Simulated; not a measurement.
Predict the output of the script below (the DFT code, driven from Python).

Input file `ba6br2n3cl.yaml`:
```yaml
crystal:
  lattice:
    - [10.874663, -2.092784, 0.0]
    - [10.874663, 2.092784, 0.0]
    - [-2.417125, 0.0, 7.903521]
  atoms:
    - { symbol: Ba, position: [0.075956, 0.075956, 0.688272] }
    - { symbol: Ba, position: [0.7429, 0.7429, 0.686624] }
    - { symbol: Ba, position: [0.410561, 0.410561, 0.689825] }
    - { symbol: Ba, position: [0.924044, 0.924044, 0.311728] }
    - { symbol: Ba, position: [0.589439, 0.589439, 0.310175] }
    - { symbol: Ba, position: [0.2571, 0.2571, 0.313376] }
    - { symbol: Br, position: [0.666618, 0.666618, 1.3e-05] }
    - { symbol: Br, position: [0.333382, 0.333382, 0.999987] }
    - { symbol: "N", position: [0.5, 0.5, 0.5] }
    - { symbol: "N", position: [0.166514, 0.166514, 0.499879] }
    - { symbol: "N", position: [0.833486, 0.833486, 0.500121] }
    - { symbol: Cl, position: [0.0, 0.0, 0.0] }
kpoints:
  mp_grid: { kspacing: 0.4 }
hamiltonian:
  xc: lda
scf:
  occupations: { method: fixed }
output:
  forces: true
  stress: true
  eigenvalues: true
phonons:
  method: fd
  supercell: [2, 2, 2]
```

Script `ba6br2n3cl.py`:
```python
"""Turn an input file for Ba6Br2N3Cl into a chain of calls."""

import dft as az


def main() -> None:
    base = az.Calculation.from_yaml("ba6br2n3cl.yaml")
    print(base.to_python())


if __name__ == "__main__":
    main()
```

Output of `python ba6br2n3cl.py`:
```text
(
    az.Lattice.of(((10.874663, -2.092784, 0.0), (10.874663, 2.092784, 0.0), (-2.417125, 0.0, 7.903521)))
    .atom("Ba", (0.075956, 0.075956, 0.688272))
    .atom("Ba", (0.7429, 0.7429, 0.686624))
    .atom("Ba", (0.410561, 0.410561, 0.689825))
    .atom("Ba", (0.924044, 0.924044, 0.311728))
    .atom("Ba", (0.589439, 0.589439, 0.310175))
    .atom("Ba", (0.2571, 0.2571, 0.313376))
    .atom("Br", (0.666618, 0.666618, 1.3e-05))
    .atom("Br", (0.333382, 0.333382, 0.999987))
    .atom("N", (0.5, 0.5, 0.5))
    .atom("N", (0.166514, 0.166514, 0.499879))
    .atom("N", (0.833486, 0.833486, 0.500121))
    .atom("Cl", (0.0, 0.0, 0.0))
    .calculation()
    .kpoints(spacing=0.4)
    .functional("lda")
    .occupations(method="fixed")
    .phonons(method="fd", supercell=(2, 2, 2))
    .forces()
    .stress()
    .band_table(publish=True)
)
```

The input is only written out: it wasn't run, and its settings aren't tested. The structure comes from a database and needn't be a stable phase.

A run of the calculation behind this (12 atoms in its input) took 0.5 s of wall time on one thread of Arm Neoverse V1. The host was shared, so the time is rough. The program was a development build.
